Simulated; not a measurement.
# TiO2: properties of a relaxed candidate

Aim: for this structure of TiO2, see whether it has a gap, which orbitals make up the states near it and how charge is shared, tighten the relaxation, test it by its phonons and get its elastic tensor.

Program: an electronic-structure code. Level of theory: DFT PBE, scalar-relativistic, plane waves, PAW. These are calculated values, not measurements.

3 further runs of the same task are left out: 2 that didn't finish, 1 set aside as unsound or not needed.

**What was measured.**

From “Shallow Valence Band of Rutile GeO2 and P-type Doping”, 2020, arxiv:2011.08928, for a bulk crystal of TiO2 at 1.6 K: band gap 3.03 eV (direct).

“Phonon quarticity induced by changes in phonon-tracked hybridization during lattice expansion and its stabilization of rutile TiO2”, 2015, arxiv:1502.04667 quotes, for a powder of TiO2 at 300 K: lattice constant a 4.592 Å; lattice constant c 2.958 Å.

How close the calculation comes is told below.

## (1) The starting structure

The structure is tetragonal, space group P4_2/mnm (No. 136). The conventional cell has a = 4.643 Å, b = 4.643 Å, c = 2.964 Å, α = 90.00°, β = 90.00°, γ = 90.00°. Ti (site symmetry mmm) has 6 O at 1.96 to 2.00 Å as nearest neighbours. O (site symmetry m2m) has 3 Ti at 1.96 to 2.00 Å as nearest neighbours.

As a file:

```
CELL_PARAMETERS angstrom
4.64303 0.00000 0.00000
0.00000 4.64303 0.00000
0.00000 0.00000 2.96407
ATOMIC_POSITIONS crystal
Ti 0.00000 0.00000 0.00000
Ti 0.50000 0.50000 0.50000
O 0.30510 0.30510 0.00000
O 0.19490 0.80510 0.50000
O 0.69490 0.69490 0.00000
O 0.80510 0.19490 0.50000
```

At a tolerance of 0.02 Å it has space group P4_2/mnm (No. 136); it has 10.65 Å³/atom, an uncorrected energy of -3.02 eV/atom over the elements.

## (2) Static run: bands, density of states and charges

input.yaml reads:

```yaml
crystal:
  lattice:
    - [4.6430305498, 0.0, 0.0]
    - [0.0, 4.6430305498, 0.0]
    - [0.0, 0.0, 2.9640697016]
  atoms:
    - { symbol: Ti, position: [0.0, 0.0, 0.0] }
    - { symbol: Ti, position: [0.5, 0.5, 0.5] }
    - { symbol: O, position: [0.3050959785, 0.3050959785, 0.0] }
    - { symbol: O, position: [0.1949040215, 0.8050959785, 0.5] }
    - { symbol: O, position: [0.6949040215, 0.6949040215, 0.0] }
    - { symbol: O, position: [0.8050959785, 0.1949040215, 0.5] }
basis:
  ecutwfc: 420
kpoints:
  mp_grid: { grid: [6, 6, 10] }
  band_path:
    path:
      - [[0.0, 0.0, 0.0], [0.0, 0.5, 0.0], [0.5, 0.5, 0.0], [0.0, 0.0, 0.0], [0.0, 0.0, 0.5], [0.0, 0.5, 0.5], [0.5, 0.5, 0.5], [0.0, 0.0, 0.5]]
      - [[0.0, 0.5, 0.0], [0.0, 0.5, 0.5]]
      - [[0.5, 0.5, 0.0], [0.5, 0.5, 0.5]]
    npoints: 14
hamiltonian:
  xc: pbe
scf:
  occupations: { method: gaussian, width: 0.02 }
  n_extra_bands: 15
output:
  forces: true
  stress: true
  eigenvalues: true
  populations: true
  dos: { projected: true, de: 0.02, nscf_kmesh: { grid: [9, 9, 15] } }
  bader: true
  write_density: true
  write_potential: true
  elf: true
  volumetric_format: npy
```

Command:

```bash
> dft run input.yaml --threads 1 --pin off --max-ram 2560MiB --backend cpu --events-out ev --progress --plain --runs-dir out
```

The log of the run:

```text
Warning: RAYON_NUM_THREADS=1 ignored (pool sized by the plan → 1); use --threads N
scf.n_extra_bands = 15 over 24 filled bands (N_el = 48.0): the run solves 39 bands
Engine: dft, x86_64-unknown-linux-gnu
Pseudopotentials: kind: paw
Pseudopotential: Ti, paw, valence charge 12, recommended cutoff 420 eV (normal), Ti.paw
Pseudopotential: O, paw, valence charge 6, recommended cutoff 420 eV (normal), O.paw
Functional definition: PBE
  parameter kappa = 0.804
  parameter beta = 0.06672455060314922
  exchange = pbe_x(kappa = kappa, mu = beta*pi^2/3)
  correlation = pbe_c(beta = beta)
Crystal: 6 atoms, lattice volume = 63.899 Å³
Basis set: ecut = 420 eV, 1241 PW (Γ), exchange–correlation on 64×64×40 points (8 copies of the dense FFT grid, shifted against one another)
Bands: 39, of which v1, the nominal top of the filled ones, is band 24 counted from 1 (23 counted from 0)
Symmetry: 16 space group operations
Space group: P42/mnm (ITA 136), of the structure as read, at distance tolerance 4.0e-5 Å
k-points: 60 of 360
Non-local potential: Ti, projectors of the file, l = 0: 3, l = 1: 2, l = 2: 3, l = 3: 1
Non-local potential: O, projectors of the file, l = 0: 2, l = 1: 2, l = 2: 1
PAW form: soft (Blöchl's): semilocal exchange-correlation on the pseudo side does not see the compensation charge
PAW one-centre angular grid: Ti, 590 points (default); XC on 64 Gauss nodes
PAW one-centre angular grid: O, 110 points (default); XC on 64 Gauss nodes
Initial density: superposition of atomic densities (neutral atoms: chi_scale 0, normalization atom), corrected by the library's trained network
Initial wavefunctions: pseudopotential atomic-orbital guess
Functional: x = pbe(κ = 0.804, μ = 0.2195149727645171), c = pbe(β = 0.06672455060314922)
SCF iter   1: F=—  HF=-7277.304056 eV  |F-HF|=—  |Δ(HF+E_count)|=         —  Δρ=2.28e-3  dr2=2.17e-3  ethr=1.77e-3  ⟨swp⟩=6.0  Hψ=9555  notcnv=0  defer=107
preconditioner: auto → Resta (q_TF=auto, 2.601 Å⁻¹)  ε∞=4.8  [insulator: Δε(μ)=1.835 eV  Ē_g=13.459 eV  σ=0.020 eV  W_gap=1.00  n_scr=18 (ndim 8)  ℏωp=26.3 eV  f_vac=0.021  D(μ)=0.00/eV (n_scr^D=0)  ε∞_Penn≈4.8]
SCF iter   2: F=—  HF=-7277.304814 eV  |F-HF|=—  |Δ(HF+E_count)|=   7.58e-4  Δρ=1.50e-3  dr2=8.88e-4  ethr=4.53e-6  ⟨swp⟩=2.9  Hψ=4027  notcnv=0  defer=512
SCF iter   3: F=—  HF=-7277.304940 eV  |F-HF|=—  |Δ(HF+E_count)|=   1.26e-4  Δρ=7.03e-4  dr2=1.51e-4  ethr=1.85e-6  ⟨swp⟩=2.0  Hψ=2931  notcnv=0  defer=512
SCF iter   4: F=—  HF=-7277.305143 eV  |F-HF|=—  |Δ(HF+E_count)|=   2.03e-4  Δρ=2.07e-4  dr2=1.71e-5  ethr=3.14e-7  ⟨swp⟩=2.5  Hψ=3077  notcnv=0  defer=512
SCF iter   5: F=—  HF=-7277.305192 eV  |F-HF|=—  |Δ(HF+E_count)|=   4.90e-5  Δρ=3.78e-5  dr2=7.14e-7  ethr=3.55e-8  ⟨swp⟩=2.0  Hψ=2562  notcnv=0  defer=512
SCF iter   6: F=-7277.305192 eV  HF=-7277.305192 eV  |F-HF|=4.04e-8  |Δ(HF+E_count)|=   4.56e-7  Δρ=8.34e-6  dr2=4.70e-8  ethr=2.08e-10  ⟨swp⟩=12.8  Hψ=15185  notcnv=0
SCF 1 converged in 6 iterations: F = -7277.305192 eV  dr2 = 4.70e-8
NSCF: frozen V_eff on 129 k-points
NSCF: frozen V_eff on 120 k-points
SCF converged after 6 iterations
Free energy (F): -7277.305192 eV
Harris-Foulkes:  -7277.305192 eV  (|F-HF|=4.04e-8)
Internal energy: -7277.305192 eV  (E = F + TS)
E sigma→0 (E₀):  -7277.305192 eV
Fermi energy:    9.692279 eV
--- Per-component energies (eV) ---
  E_band       = -406.834820
  E_kinetic    = 1244.036065
  E_local      = -3130.118318  (includes V_loc(G=0)·N_el)
  E_nonlocal   = 196.259878
  E_hartree    = 1190.565224
  E_xc         = -492.100285
  E_vxc        = -623.172665  (∫ρ·V_xc dr)
  E_paw        = -2721.452350  (= ΣΔE_a)
  E_vpaw       = -474.978494  (= ΣTr[D̂ρ^β])
  E_aug_tail   = 0.010243  (compensation charges beyond the density's cutoff)
  E_ewald      = -3564.505650
  E_smearing   = -0.000000  (= −TS)
  E_closure    = 0.000000  (closes the sum)
  Σ components = -7277.305192   (vs F -7277.305192, Δ=0.00e0)
--- Forces (eV/Å), atoms counted from 1 ---
  atom   1  Ti     0.00000000    -0.00000000     0.00000000
  atom   2  Ti    -0.00000000     0.00000000    -0.00000000
  atom   3  O      0.00268525     0.00268525    -0.00000000
  atom   4  O     -0.00268525     0.00268525     0.00000000
  atom   5  O     -0.00268525    -0.00268525     0.00000000
  atom   6  O      0.00268525    -0.00268525    -0.00000000
  max |Σ_I F_I| component: 1.73e-18 eV/Å
--- Stress (GPa, compression-positive) ---
        0.019161       0.000000       0.000000
        0.000000       0.019161       0.000000
        0.000000       0.000000      -0.021923
  P = ⅓ Tr σ = 0.0055 GPa (0.055 kbar)
--- Band table (eV; the first three rows and the last of 60) ---
  k-point 0: bands = ["-48.1372", "-48.1224", "-24.4349", "-24.4349", "-24.2837", "-24.2837", "-24.2424", "-24.2119", "-9.3133", "-8.1832", "-7.4959", "-7.4959", "3.1230", "3.5581", "4.0271", "5.0573", "5.0573", "6.2589", "6.2589", "6.8793", "8.1010", "8.3354", "8.3354", "8.7632", "10.6214", "10.9054", "11.1738", "11.2503", "11.2503", "13.0030", "13.2418", "15.2581", "15.2581", "16.1443", "16.5219", "20.3561", "20.3561", "23.0925", "24.3408"]
  k-point 1: bands = ["-48.1331", "-48.1190", "-24.4242", "-24.4242", "-24.2842", "-24.2817", "-24.2817", "-24.2558", "-9.2114", "-8.1249", "-7.5429", "-7.5429", "3.2677", "3.6676", "4.1406", "4.9306", "4.9306", "6.4748", "6.4748", "6.5731", "7.6817", "8.1385", "8.1385", "8.7257", "10.8698", "11.0028", "11.1017", "11.3747", "11.3747", "13.1563", "13.1621", "15.1035", "15.1035", "15.9963", "16.8409", "20.7609", "20.7609", "23.1181", "24.2346"]
  k-point 2: bands = ["-48.1223", "-48.1103", "-24.3955", "-24.3955", "-24.3922", "-24.3692", "-24.2770", "-24.2770", "-8.9329", "-7.9812", "-7.6658", "-7.6658", "3.6623", "3.9565", "4.4757", "4.7785", "4.7785", "5.8895", "6.8141", "6.8601", "6.8601", "7.6354", "7.6354", "8.5445", "10.9803", "11.1897", "11.3362", "11.6768", "11.6768", "12.9302", "13.5087", "14.8289", "14.8289", "15.5710", "17.6775", "21.7328", "21.7328", "23.2062", "23.8091"]
  k-point 59: bands = ["-48.0905", "-48.0905", "-24.6602", "-24.6602", "-24.3006", "-24.3006", "-24.2867", "-24.2867", "-8.0698", "-8.0698", "-7.7858", "-7.7858", "4.2022", "4.2022", "4.3039", "4.3039", "5.3283", "5.3283", "6.0570", "6.0570", "7.5540", "7.5540", "8.0969", "8.0969", "11.3186", "11.3186", "11.9313", "11.9313", "11.9667", "11.9667", "14.5039", "14.5039", "14.6768", "14.6768", "20.4133", "20.4133", "22.7263", "22.7263", "23.3721"]
--- Löwdin populations: 6 sites ---
  site symbol       q [e]
     0     Ti     10.6236
     1     Ti     10.6236
     2      O      6.6484
     3      O      6.6484
     4      O      6.6484
     5      O      6.6484
  spilling = 0.003315 (of n_electrons = 48.000000)
--- Bader charges: 6 sites ---
  site symbol  charge [e]  shift [e]
     0     Ti      2.2808     0.0034
     1     Ti      2.2808     0.0034
     2      O     -1.1404     0.0017
     3      O     -1.1404     0.0017
     4      O     -1.1404     0.0017
     5      O     -1.1404     0.0017
  estimated error of the sums over rays = 4.0e-4 e
```

It took 67 s on 1 thread of Intel Xeon Platinum 8488C (Sapphire Rapids), shared host; peak memory 0.52 GiB.

Site by site:

```
atom  Löwdin electrons  Bader charge (e)  Bader volume (Å³)
 Ti1             10.62             +2.28                7.1
 Ti2             10.62             +2.28                7.1
  O3              6.65             -1.14               12.4
  O4              6.65             -1.14               12.4
  O5              6.65             -1.14               12.4
  O6              6.65             -1.14               12.4
```

The Löwdin counts miss 0.16 of the 48 electrons, which the atomic orbitals do not span, so they are no charges.

From bands.tsv, the levels nearest the gap at the path's corners, in eV from the valence-band top:

| point | band 21 | band 22 | band 23 | band 24 | band 25 | band 26 | band 27 | band 28 |
| --- | --- | --- | --- | --- | --- | --- | --- | --- |
| Γ | -0.66 | -0.43 | -0.43 | 0.00 | 1.86 | 2.14 | 2.41 | 2.49 |
| X | -1.55 | -1.55 | -0.71 | -0.71 | 2.50 | 2.50 | 2.97 | 2.97 |
| M | -1.24 | -1.24 | -1.03 | -1.03 | 1.89 | 1.89 | 2.51 | 2.51 |
| Γ | -0.66 | -0.43 | -0.43 | 0.00 | 1.86 | 2.14 | 2.41 | 2.49 |
| Z | -2.23 | -2.23 | -1.40 | -1.40 | 2.90 | 2.90 | 3.16 | 3.16 |
| R | -1.98 | -1.98 | -0.98 | -0.98 | 1.90 | 1.90 | 3.18 | 3.18 |
| A | -1.21 | -1.21 | -0.67 | -0.67 | 2.55 | 2.55 | 3.17 | 3.17 |
| Z | -2.23 | -2.23 | -1.40 | -1.40 | 2.90 | 2.90 | 3.16 | 3.16 |
| X | -1.55 | -1.55 | -0.71 | -0.71 | 2.50 | 2.50 | 2.97 | 2.97 |
| R | -1.98 | -1.98 | -0.98 | -0.98 | 1.90 | 1.90 | 3.18 | 3.18 |
| M | -1.24 | -1.24 | -1.03 | -1.03 | 1.89 | 1.89 | 2.51 | 2.51 |
| A | -1.21 | -1.21 | -0.67 | -0.67 | 2.55 | 2.55 | 3.17 | 3.17 |

Highest filled and lowest empty level along the path:

```
distance (1/Å)  highest filled (eV)  lowest empty (eV)
          0.00                 0.00               1.86
          0.19                -0.06               1.97
          0.39                -0.28               2.21
          0.58                -0.58               2.43
          0.77                -0.75               2.48
          0.97                -0.98               2.31
          1.16                -1.12               2.04
          1.35                -1.03               1.89
          1.63                -0.74               1.91
          1.90                -0.27               1.93
          2.17                -0.02               1.90
          2.46                -0.02               2.00
          2.76                -0.26               2.21
          3.07                -1.06               2.37
          3.37                -1.40               2.90
          3.56                -1.47               2.71
          3.76                -1.47               2.31
          3.95                -1.05               1.96
          4.14                -0.97               1.93
          4.34                -0.88               2.09
          4.53                -0.74               2.37
          4.72                -0.67               2.55
          5.00                -0.75               2.11
          5.27                -1.31               2.17
          5.54                -1.39               2.74
          5.76                -0.69               2.52
          6.06                -0.69               2.66
          6.36                -0.95               2.31
          6.66                -0.99               1.92
          6.89                -1.11               2.00
          7.19                -1.44               2.52
          7.50                -0.88               2.83
          7.80                -0.67               2.55
```

Counts of states by energy window (eV from the valence-band top), total and by projection:

| from | to | total | Ti 3d | O 2p |
| --- | --- | --- | --- | --- |
| -5 | -4 | 5.86 | 1.40 | 4.19 |
| -4 | -3 | 4.28 | 0.99 | 3.12 |
| -3 | -2 | 5.15 | 0.65 | 4.30 |
| -2 | -1 | 5.58 | 0.62 | 4.85 |
| -1 | 0 | 2.43 | 0.11 | 2.29 |
| 0 | 1 | 0.00 | 0.00 | 0.00 |
| 1 | 2 | 0.11 | 0.11 | 0.00 |
| 2 | 3 | 5.97 | 5.25 | 0.62 |
| 3 | 4 | 5.65 | 4.40 | 1.11 |
| 4 | 5 | 1.24 | 0.89 | 0.17 |
| 5 | 6 | 2.98 | 2.02 | 0.59 |
| 6 | 7 | 3.94 | 2.48 | 1.26 |

Below -5 eV lie 25 or so more states.

Density in a lattice plane of the grid's cell (edges 4.64 and 4.64 Å, at 0.000 of the third edge), which holds Ti and O.

Values in e/Å³, 12 rows by 12 columns:
```
 7.41  4.36  0.58  0.11  0.05  0.04  0.06  0.14  0.26  0.32  0.75  4.51
 1.13  0.58  0.19  0.10  0.06  0.06  0.17  0.61  1.44  1.33  0.69  0.75
 0.15  0.11  0.10  0.08  0.06  0.10  0.39  2.11  6.00  5.02  1.33  0.32
 0.08  0.05  0.06  0.06  0.07  0.13  0.49  2.65  6.94  6.00  1.44  0.26
 0.04  0.04  0.06  0.10  0.13  0.15  0.33  1.10  2.65  2.11  0.61  0.14
 0.03  0.06  0.17  0.39  0.49  0.33  0.24  0.33  0.49  0.39  0.17  0.06
 0.04  0.14  0.61  2.11  2.65  1.10  0.33  0.15  0.13  0.10  0.06  0.04
 0.08  0.26  1.44  6.00  6.94  2.65  0.49  0.13  0.07  0.06  0.06  0.05
 0.15  0.32  1.33  5.02  6.00  2.11  0.39  0.10  0.06  0.08  0.10  0.11
 1.13  0.75  0.69  1.33  1.44  0.61  0.17  0.06  0.06  0.10  0.19  0.58
 7.41  4.51  0.75  0.32  0.26  0.14  0.06  0.04  0.05  0.11  0.58  4.36
10.00  7.41  1.13  0.15  0.08  0.04  0.03  0.04  0.08  0.15  1.13  7.41
```
Columns run along the first of these edges and rows up along the second, over one cell in 12 and 12 even steps from the bottom left corner. Atoms in the plane (fractional): Ti at (0.00, 0.00), O at (0.31, 0.31), O at (0.69, 0.69).

ELF in the same plane.

Ten even steps from '0' (0.00) to '9' (0.83):
```
136740000000012332114773
677520000000135777522577
654200000001468999963245
110000000002689999997311
000000000014799976899731
000000000014899743699952
000000000013799855799862
000000011112589988999851
000012343211257999998530
000246787642124678764200
003589999975211234321000
015899988998521111000000
026899755899731000000000
025999634799841000000000
013799867999741000000000
111379999998620000000001
654236999986410000000245
677522577753100000002577
137741123321000000004763
005741000000000000014750
```
Columns run along the first of these edges and rows up along the second, over one cell in 24 and 20 even steps from the bottom left corner. Atoms in the plane (fractional): Ti at (0.00, 0.00), O at (0.31, 0.31), O at (0.69, 0.69).

Both are smooth fields of the valence electrons: close to the nuclei they are not physical.

Outside the cores ELF peaks at 0.83 in the shell around O, 0.6 Å from O.

(Part 1 of 3 ends here.)
